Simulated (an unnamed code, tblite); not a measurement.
**Cis-V(py)2Br4 (C10H10Br4N2V): a ladder of methods and basis sets**

Aim: run the doublet of cis-V(py)2Br4 (C10H10Br4N2V) at one geometry on many levels, and compare frontier levels, spin and run time.

The runs use the unnamed code, Gaussian basis; as each input shows.

Plan: GFN1-xTB, GFN2-xTB, PBE-D4/def2-TZVP, r2SCAN-D4/def2-TZVP, HF/def2-TZVP, PBE-D4/def2-SVP, PBE0-D4/def2-SVP, HF/STO-3G, MP2/def2-SVP, RPA/def2-SVP.

2 further runs of the same task are left out: 2 set aside as unsound or not needed. Runs told in other sessions of the task aren't counted.

**1. The relaxed structure**

The geometry is that of the doublet, from an earlier relaxation (PBE-D4/def2-SVP).

27 atoms, charge 0, spin multiplicity 2.

Bond lengths: Br1–V17 2.389 Å, Br2–V17 2.389 Å, Br3–V17 2.421 Å, Br4–V17 2.421 Å, C5–C6 1.400 Å, C5–N15 1.350 Å, C5–H18 1.100 Å, C6–C7 1.401 Å, C6–H19 1.100 Å, C7–C8 1.401 Å, C7–H20 1.101 Å, C8–C9 1.399 Å, C8–H21 1.099 Å, C9–N15 1.351 Å, C9–H22 1.100 Å, C10–C11 1.400 Å, C10–N16 1.350 Å, C10–H23 1.100 Å and more. Angles: C6–C5–N15 122.7°, C6–C5–H18 121.2°, N15–C5–H18 116.1°, C5–C6–C7 118.9°, C5–C6–H19 119.5°, C7–C6–H19 121.6°, C6–C7–C8 118.4°, C6–C7–H20 120.8°, C8–C7–H20 120.8°, C7–C8–C9 119.1°, C7–C8–H21 121.5°, C9–C8–H21 119.4°, C8–C9–N15 122.5°, C8–C9–H22 121.6°, N15–C9–H22 115.9°, C11–C10–N16 122.7°, C11–C10–H23 121.2°, N16–C10–H23 116.1° and more.

No spin-orbit coupling is included.

PBE0-D4/def2-TZVP was run before; its log isn't repeated, and its numbers join the tables.

**2. GFN1-xTB**

Tight binding, by tblite at 300 K electronic temperature and without a spin-polarisation term:

```python
tblite.interface.Calculator('GFN1-xTB', numbers, positions, charge=0, uhf=1).singlepoint()
```

Energy -1357.6252 eV.

**3. GFN2-xTB**

Tight binding, by tblite at 300 K electronic temperature and without a spin-polarisation term:

```python
tblite.interface.Calculator('GFN2-xTB', numbers, positions, charge=0, uhf=1).singlepoint()
```

Energy -1382.8588 eV.

**4. PBE-D4/def2-TZVP**

start.molden holds the orbitals of an earlier run on this state, given as this run's starting guess.

Contents of in.yaml:

```yaml
crystal:
  periodic: [false, false, false]
  atoms:
    - {symbol: Br, position_ang: [-1.348884, -0.186339, -3.966080]}
    - {symbol: Br, position_ang: [-3.877426, -0.116847, -1.589725]}
    - {symbol: Br, position_ang: [-1.277608, 2.317511, -1.393589]}
    - {symbol: Br, position_ang: [-1.184703, -2.462068, -1.225526]}
    - {symbol: C, position_ang: [-0.658866, 0.735823, 1.396487]}
    - {symbol: C, position_ang: [-0.635259, 0.743465, 2.796148]}
    - {symbol: C, position_ang: [-1.554172, -0.051913, 3.493334]}
    - {symbol: C, position_ang: [-2.459290, -0.826807, 2.755430]}
    - {symbol: C, position_ang: [-2.404315, -0.791057, 1.357790]}
    - {symbol: C, position_ang: [1.473600, -0.687922, -0.529786]}
    - {symbol: C, position_ang: [2.867360, -0.612992, -0.422054]}
    - {symbol: C, position_ang: [3.576720, 0.169872, -1.342405]}
    - {symbol: C, position_ang: [2.856193, 0.849421, -2.333965]}
    - {symbol: C, position_ang: [1.461846, 0.735766, -2.360674]}
    - {symbol: N, position_ang: [-1.518940, -0.023580, 0.685037]}
    - {symbol: N, position_ang: [0.777470, -0.019656, -1.473852]}
    - {symbol: V, position_ang: [-1.489028, -0.087039, -1.583599]}
    - {symbol: H, position_ang: [0.015903, 1.378280, 0.811872]}
    - {symbol: H, position_ang: [0.092902, 1.377740, 3.321941]}
    - {symbol: H, position_ang: [-1.568067, -0.064390, 4.593889]}
    - {symbol: H, position_ang: [-3.208443, -1.461772, 3.249227]}
    - {symbol: H, position_ang: [-3.090946, -1.386986, 0.738860]}
    - {symbol: H, position_ang: [0.883478, -1.325293, 0.145021]}
    - {symbol: H, position_ang: [3.380020, -1.174544, 0.372135]}
    - {symbol: H, position_ang: [4.673630, 0.245807, -1.290834]}
    - {symbol: H, position_ang: [3.360919, 1.469775, -3.088077]}
    - {symbol: H, position_ang: [0.855895, 1.255745, -3.117006]}
basis:
  gaussian: {orbitals: def2-TZVP, fitting: {mean_field: def2-universal-jkfit}, initial_orbitals: start.molden}
magnetization: {spin_polarized: true, initial_magnetization: 1}
hamiltonian: {xc: pbe, dispersion: d4}
scf: {omitted_lower_state_checks: [starts]}
output: {forces: true, orbitals: {seedname: orbitals}}
```

Command:

```console
dft run in.yaml --threads 2 --pin off --events-out ev --progress --plain --max-ram 22528MiB --backend cuda --devices 0, --max-vram 18GiB
```

The log of the run, shortened:

```text
Functional definition: PBE
  name "PBE"
  cite "Perdew, Burke & Ernzerhof, Phys. Rev. Lett. 77, 3865 (1996) doi:10.1103/PhysRevLett.77.3865"
  parent pbe
[...]
2412 factors; integrals over basis functions are off by at most 3.9e-1 eV
[...]
mean field -319332.26685116 eV, -11735.2443555956 hartree, gradient 1.4e-6 eV, S^2 0.773211; 0 other end points of the search recorded, 0 dependent functions left out
[...]
reference -319332.26691822 eV, -11735.2443580600 hartree; 124, 123 occupied and 545, 546 virtual orbitals, 2412 factors
Total energy: -319333.65728409 eV, -11735.2954530632 hartree
Atom 0 at    -1.348884    -0.186339    -3.966080 Å, force     0.003419     0.003273    -0.074098 eV/Å
Atom 1 at    -3.877426    -0.116847    -1.589725 Å, force    -0.075585    -0.004508    -0.003875 eV/Å
Atom 2 at    -1.277608     2.317511    -1.393589 Å, force    -0.007542     0.041820     0.006936 eV/Å
Atom 3 at    -1.184703    -2.462068    -1.225526 Å, force     0.016945    -0.037158     0.000688 eV/Å
Atom 4 at    -0.658866     0.735823     1.396487 Å, force     0.033804     0.061290     0.116411 eV/Å
Atom 5 at    -0.635259     0.743465     2.796148 Å, force    -0.028022    -0.022864    -0.053696 eV/Å
Atom 6 at    -1.554172    -0.051913     3.493334 Å, force    -0.008469    -0.008298    -0.062979 eV/Å
Atom 7 at    -2.459290    -0.826807     2.755430 Å, force     0.036066     0.032812    -0.033365 eV/Å
[...]
Atom 11 at     3.576720     0.169872    -1.342405 Å, force    -0.063068     0.003524    -0.011475 eV/Å
Atom 12 at     2.856193     0.849421    -2.333965 Å, force    -0.036064    -0.030365     0.035684 eV/Å
Atom 13 at     1.461846     0.735766    -2.360674 Å, force     0.104890     0.059245    -0.058304 eV/Å
Atom 14 at    -1.518940    -0.023580     0.685037 Å, force    -0.010820     0.016794     0.173041 eV/Å
Atom 15 at     0.777470    -0.019656    -1.473852 Å, force     0.172318    -0.010774    -0.002202 eV/Å
Atom 16 at    -1.489028    -0.087039    -1.583599 Å, force     0.036104     0.004087     0.039870 eV/Å
Atom 17 at     0.015903     1.378280     0.811872 Å, force    -0.204697    -0.214023     0.194428 eV/Å
Atom 18 at     0.092902     1.377740     3.321941 Å, force    -0.215345    -0.183827    -0.154047 eV/Å
Atom 19 at    -1.568067    -0.064390     4.593889 Å, force     0.001453     0.007669    -0.320595 eV/Å
Atom 20 at    -3.208443    -1.461772     3.249227 Å, force     0.216631     0.181511    -0.139554 eV/Å
Atom 21 at    -3.090946    -1.386986     0.738860 Å, force     0.227173     0.197692     0.220268 eV/Å
Atom 22 at     0.883478    -1.325293     0.145021 Å, force     0.194699     0.212828    -0.204376 eV/Å
Atom 23 at     3.380020    -1.174544     0.372135 Å, force    -0.149674     0.161633    -0.233553 eV/Å
Atom 24 at     4.673630     0.245807    -1.290834 Å, force    -0.320153    -0.027190    -0.017746 eV/Å
Atom 25 at     3.360919     1.469775    -3.088077 Å, force    -0.143398    -0.177167     0.218212 eV/Å
Atom 26 at     0.855895     1.255745    -3.117006 Å, force     0.214963    -0.170487     0.250478 eV/Å
Dipole moment:     1.336119     0.077425     1.420610 e Å
Checks for a lower state left out: starts
```

Wall time 10 s (1 × H100 (card shared with other runs) with 2 threads of AMD EPYC 7R13, shared host); peak host memory 1.3 GiB.

From the report: HOMO -4.92 eV, LUMO -4.67 eV (over both spins); ⟨S²⟩ 0.773 (pure: 0.75).

**5. r2SCAN-D4/def2-TZVP**

Changes to in.yaml since step 4:

```diff
@@ -33,4 +33,4 @@
 magnetization: {spin_polarized: true, initial_magnetization: 1}
-hamiltonian: {xc: pbe, dispersion: d4}
+hamiltonian: {xc: r2scan, dispersion: d4}
 scf: {omitted_lower_state_checks: [starts]}
-output: {forces: true, orbitals: {seedname: orbitals}}
+output: {orbitals: {seedname: orbitals}}
```

Same command.

The log of the run, shortened:

```text
Functional definition: r2SCAN
  name "r2SCAN"
  cite "Furness, Kaplan, Ning, Perdew & Sun, J. Phys. Chem. Lett. 11, 8208 (2020) doi:10.1021/acs.jpclett.0c02405"
  cite "Furness, Kaplan, Ning, Perdew & Sun, J. Phys. Chem. Lett. 11, 9248 (2020) doi:10.1021/acs.jpclett.0c03077"
  parent r2scan
[...]
2412 factors; integrals over basis functions are off by at most 3.9e-1 eV
[...]
mean field -319387.57773894 eV, -11737.2769932305 hartree, gradient 9.6e-6 eV, S^2 0.790208; 0 other end points of the search recorded, 0 dependent functions left out
reference -319387.57776162 eV, -11737.2769940638 hartree; 124, 123 occupied and 545, 546 virtual orbitals, 2412 factors
Total energy: -319387.97460962 eV, -11737.2915779589 hartree
Checks for a lower state left out: starts
```

It took 15 s on 1 × H100 (card shared with other runs) with 2 threads of AMD EPYC 7R13, shared host; peak host memory 1.6 GiB.

Report: HOMO -5.56 eV, LUMO -4.86 eV (over both spins); ⟨S²⟩ 0.790 (pure: 0.75).

**6. HF/def2-TZVP**

Changes to in.yaml since step 5:

```diff
@@ -33,3 +33,3 @@
 magnetization: {spin_polarized: true, initial_magnetization: 1}
-hamiltonian: {xc: r2scan, dispersion: d4}
+hamiltonian: {xc: hf}
 scf: {omitted_lower_state_checks: [starts]}
```

The command is unchanged.

The log of the run:

```text
Functional definition: HF
  name "HF"
  cite "Fock, Z. Phys. 61, 126 (1930) doi:10.1007/BF01340294"
  parent pbe
  exchange = exact_x
  correlation = 0
these checks for a lower state are left out or cut short: starts
2412 factors; integrals over basis functions are off by at most 3.9e-1 eV
mean field evaluation 1: about -319083.8776 eV, gradient 4.5e1 eV
mean field evaluation 2: about -319087.5621 eV, gradient 4.3e0 eV
mean field evaluation 4: about -319088.0113 eV, gradient 9.8e-1 eV
mean field evaluation 8: about -319088.0692 eV, gradient 2.4e-5 eV
mean field -319088.06923248 eV, -11726.2702586322 hartree, gradient 1.3e-5 eV, S^2 1.867873; 0 other end points of the search recorded, 0 dependent functions left out
reference -319088.06923248 eV, -11726.2702586322 hartree; 124, 123 occupied and 545, 546 virtual orbitals, 2412 factors
Total energy: -319088.06923248 eV, -11726.2702586322 hartree
Checks for a lower state left out: starts
```

It took 15 s on 1 × H100 (card shared with other runs) with 2 threads of AMD EPYC 7R13, shared host; peak host memory 1.2 GiB.

HOMO -9.62 eV, LUMO -1.28 eV (over both spins); ⟨S²⟩ 1.868 (pure: 0.75). Doubts: spin contamination.

**7. PBE-D4/def2-SVP**

Changes to in.yaml since step 6:

```diff
@@ -31,5 +31,5 @@
 basis:
-  gaussian: {orbitals: def2-TZVP, fitting: {mean_field: def2-universal-jkfit}, initial_orbitals: start.molden}
+  gaussian: {orbitals: def2-SVP, initial_orbitals: start.molden}
 magnetization: {spin_polarized: true, initial_magnetization: 1}
-hamiltonian: {xc: hf}
+hamiltonian: {xc: pbe, dispersion: d4}
 scf: {omitted_lower_state_checks: [starts]}
```

Launched as before.

The log of the run:

```text
Functional definition: PBE
  name "PBE"
  cite "Perdew, Burke & Ernzerhof, Phys. Rev. Lett. 77, 3865 (1996) doi:10.1103/PhysRevLett.77.3865"
  parent pbe
  parameter kappa = 0.804
  parameter beta = 0.06672455060314922
  exchange = pbe_x(kappa = kappa, mu = beta*pi^2/3)
  correlation = pbe_c(beta = beta)
these checks for a lower state are left out or cut short: starts
4266 factors; their error is unknown
mean field evaluation 1: about -319280.2821 eV, gradient 1.4e1 eV
mean field evaluation 2: about -319281.0623 eV, gradient 8.0e-1 eV
mean field evaluation 4: about -319280.6954 eV, gradient 3.9e-1 eV
mean field evaluation 8: about -319280.6965 eV, gradient 8.3e-3 eV
mean field evaluation 16: about -319280.6965 eV, gradient 3.1e-5 eV
mean field -319280.69651229 eV, -11733.3491805976 hartree, gradient 6.5e-6 eV, S^2 0.776174; 0 other end points of the search recorded, 0 dependent functions left out
reference -319280.69659334 eV, -11733.3491835764 hartree; 124, 123 occupied and 253, 254 virtual orbitals, 4266 factors
Total energy: -319282.08695921 eV, -11733.4002785796 hartree
Checks for a lower state left out: starts
```

Wall time 13 s (1 × H100 (card shared with other runs) with 2 threads of AMD EPYC 7R13, shared host); peak host memory 1.2 GiB.

HOMO -4.78 eV, LUMO -4.53 eV (over both spins); ⟨S²⟩ 0.776 (pure: 0.75).

**8. PBE0-D4/def2-SVP**

Changes to in.yaml since step 7:

```diff
@@ -33,3 +33,3 @@
 magnetization: {spin_polarized: true, initial_magnetization: 1}
-hamiltonian: {xc: pbe, dispersion: d4}
+hamiltonian: {xc: pbe0, dispersion: d4}
 scf: {omitted_lower_state_checks: [starts]}
```

Launched as before.

The log of the run, shortened:

```text
Functional definition: PBE0
  name "PBE0"
  cite "Adamo & Barone, J. Chem. Phys. 110, 6158 (1999) doi:10.1063/1.478522"
  cite "Perdew, Burke & Ernzerhof, Phys. Rev. Lett. 77, 3865 (1996) doi:10.1103/PhysRevLett.77.3865"
  parent pbe
[...]
3839 factors; integrals over basis functions are off by at most 1.4e-3 eV
[...]
mean field -319290.97882634 eV, -11733.7270486693 hartree, gradient 6.7e-6 eV, S^2 0.792417; 0 other end points of the search recorded, 0 dependent functions left out
reference -319290.97888806 eV, -11733.7270509375 hartree; 124, 123 occupied and 253, 254 virtual orbitals, 3839 factors
Total energy: -319292.20332865 eV, -11733.7720482992 hartree
Checks for a lower state left out: starts
```

Run time: 14 s. Hardware: 1 × H100 (card shared with other runs) with 2 threads of AMD EPYC 7R13, shared host; peak host memory 1.1 GiB.

Report: HOMO -6.90 eV, LUMO -3.98 eV (over both spins); ⟨S²⟩ 0.792 (pure: 0.75).

**9. HF/STO-3G**

Changes to in.yaml since step 8:

```diff
@@ -31,5 +31,5 @@
 basis:
-  gaussian: {orbitals: def2-SVP, initial_orbitals: start.molden}
+  gaussian: {orbitals: STO-3G}
 magnetization: {spin_polarized: true, initial_magnetization: 1}
-hamiltonian: {xc: pbe0, dispersion: d4}
+hamiltonian: {xc: hf}
 scf: {omitted_lower_state_checks: [starts]}
```

The command is unchanged.

The log of the run:

```text
Functional definition: HF
  name "HF"
  cite "Fock, Z. Phys. 61, 126 (1930) doi:10.1007/BF01340294"
  parent pbe
  exchange = exact_x
  correlation = 0
these checks for a lower state are left out or cut short: starts
2012 factors; integrals over basis functions are off by at most 6.6e-5 eV
mean field evaluation 1: about -315602.0250 eV, gradient 5.6e1 eV
mean field evaluation 2: about -315602.6642 eV, gradient 5.6e1 eV
mean field evaluation 4: about -315628.3126 eV, gradient 2.5e1 eV
mean field evaluation 8: about -315636.7281 eV, gradient 1.1e0 eV
mean field evaluation 16: about -315637.8814 eV, gradient 7.2e-1 eV
mean field -315637.96253343 eV, -11599.4811760082 hartree, gradient 4.3e-6 eV, S^2 2.711533; 0 other end points of the search recorded, 0 dependent functions left out
reference -315637.96253343 eV, -11599.4811760082 hartree; 124, 123 occupied and 36, 37 virtual orbitals, 2012 factors
Total energy: -315637.96253343 eV, -11599.4811760082 hartree
Checks for a lower state left out: starts
```

It took 2.8 s on 1 × H100 (card shared with other runs) with 2 threads of AMD EPYC 7R13, shared host; peak host memory 0.85 GiB.

From the report: HOMO -6.72 eV, LUMO 4.45 eV (over both spins); ⟨S²⟩ 2.712 (pure: 0.75). Doubts: spin contamination.

**10. MP2/def2-SVP**

Changes to in.yaml since step 9:

```diff
@@ -31,5 +31,5 @@
 basis:
-  gaussian: {orbitals: STO-3G}
+  gaussian: {orbitals: def2-SVP, initial_orbitals: start.molden}
 magnetization: {spin_polarized: true, initial_magnetization: 1}
-hamiltonian: {xc: hf}
+correlation: {method: mp2}
 scf: {omitted_lower_state_checks: [starts]}
```

Same command.

The log of the run, shortened:

```text
Functional definition: HF
  name "HF"
  cite "Fock, Z. Phys. 61, 126 (1930) doi:10.1007/BF01340294"
  parent pbe
[...]
3839 factors; integrals over basis functions are off by at most 1.4e-3 eV
[...]
mean field -319035.82240567 eV, -11724.3502231609 hartree, gradient 4.0e-7 eV, S^2 1.974859; 0 other end points of the search recorded, 0 dependent functions left out
53 core orbitals not correlated: weight in the atoms' cores, before any rotation towards them, 1.000 or more for the frozen orbitals, at most 0.000 for the correlated occupied ones
reference -319035.82240567 eV, -11724.3502231609 hartree; 71, 70 occupied and 253, 254 virtual orbitals, 3839 factors
second order -77.84294735 eV of doubles, -0.00000000 eV of singles
Total energy: -319113.66535302 eV, -11727.2108987122 hartree
Checks for a lower state left out: starts
```

Wall time 15 s (1 × H100 (card shared with other runs) with 2 threads of AMD EPYC 7R13, shared host); peak host memory 1.1 GiB.

Hartree-Fock HOMO -9.43 eV, LUMO -1.84 eV (over both spins); ⟨S²⟩ 1.975 (pure: 0.75). Doubts: spin contamination.

**11. RPA/def2-SVP**

Changes to in.yaml since step 10:

```diff
@@ -33,4 +33,4 @@
 magnetization: {spin_polarized: true, initial_magnetization: 1}
-correlation: {method: mp2}
+hamiltonian: {xc: pbe}
+correlation: {method: rpa}
 scf: {omitted_lower_state_checks: [starts]}
-output: {orbitals: {seedname: orbitals}}
```

Launched as before.

The log of the run, shortened:

```text
Functional definition: PBE
  name "PBE"
  cite "Perdew, Burke & Ernzerhof, Phys. Rev. Lett. 77, 3865 (1996) doi:10.1103/PhysRevLett.77.3865"
  parent pbe
[...]
3839 factors; integrals over basis functions are off by at most 1.4e-3 eV
[...]
mean field -319280.69649406 eV, -11733.3491799279 hartree, gradient 1.7e-6 eV, S^2 0.776174; 0 other end points of the search recorded, 0 dependent functions left out
53 core orbitals not correlated: weight in the atoms' cores, before any rotation towards them, 1.000 or more for the frozen orbitals, at most 0.000 for the correlated occupied ones
reference -319029.32420505 eV, -11724.1114186929 hartree; 71, 70 occupied and 253, 254 virtual orbitals, 3839 factors
Total energy: -319150.75763310 eV, -11728.5740148631 hartree
Checks for a lower state left out: starts
```

Run time: 12 s. Hardware: 1 × H100 (card shared with other runs) with 2 threads of AMD EPYC 7R13, shared host; peak host memory 2.1 GiB.

⟨S²⟩ 0.776 (pure: 0.75).

**12. Comparison**

```tsv
level	functions	HOMO (eV)	LUMO (eV)	gap (eV)	⟨S²⟩	time
HF/STO-3G	160	-6.72	4.45	11.17	2.712	2.8 s
HF/def2-TZVP	669	-9.62	-1.28	8.35	1.868	15 s
PBE-D4/def2-SVP	377	-4.78	-4.53	0.24	0.776	13 s
PBE-D4/def2-TZVP	669	-4.92	-4.67	0.25	0.773	10 s
r2SCAN-D4/def2-TZVP	669	-5.56	-4.86	0.70	0.790	15 s
PBE0-D4/def2-SVP	377	-6.90	-3.98	2.92	0.792	14 s
PBE0-D4/def2-TZVP	669	-7.04	-4.01	3.03	0.784	16 s
```

Energy pieces by basis (eV):

```tsv
basis	HF	MP2 correlation	total
def2-SVP	-319035.8224	-77.8429	-319113.6654 (MP2)
```

**13. Binding energy**

Free atoms were run apart at each level; binding is atoms less cluster, divided by the number of atoms, without zero-point or spin-orbit terms.

```tsv
level	binding an atom (eV)
HF/STO-3G†	3.852
HF/def2-SVP†	3.176
HF/def2-TZVP†	3.101
PBE0-D4/def2-SVP	4.690
MP2/def2-SVP†	4.396
```

† marks a level with a doubtful state (flagged, unstable or spin-contaminated).

**14. Results**

| quantity | value |
| --- | --- |
| gap in def2-TZVP, named functionals and Hartree-Fock, smallest and largest | 0.25 eV (PBE-D4), 8.35 eV (HF) |
| correlation energy, MP2/def2-SVP | -77.84 eV |
| binding an atom, range | 3.10 (HF) to 4.69 eV (PBE0-D4) |
| ⟨S²⟩ in def2-TZVP, named functionals and Hartree-Fock, smallest and largest | 0.773, 1.868 |
| PBE0 total energy, smallest basis above largest | 51.40 eV (def2-SVP, def2-TZVP) |

**Reading.** Over the named functionals and Hartree-Fock in def2-TZVP the gap runs from 0.25 eV (PBE-D4) to 8.35 eV (HF); exact exchange widens it. Over the named functionals and Hartree-Fock in def2-TZVP spin contamination reaches 1.12 (HF), so some levels may describe another state.

The slowest run with a step of its own, HF/def2-TZVP, took 15 s; the quickest functional in def2-TZVP took 10 s (shared host).
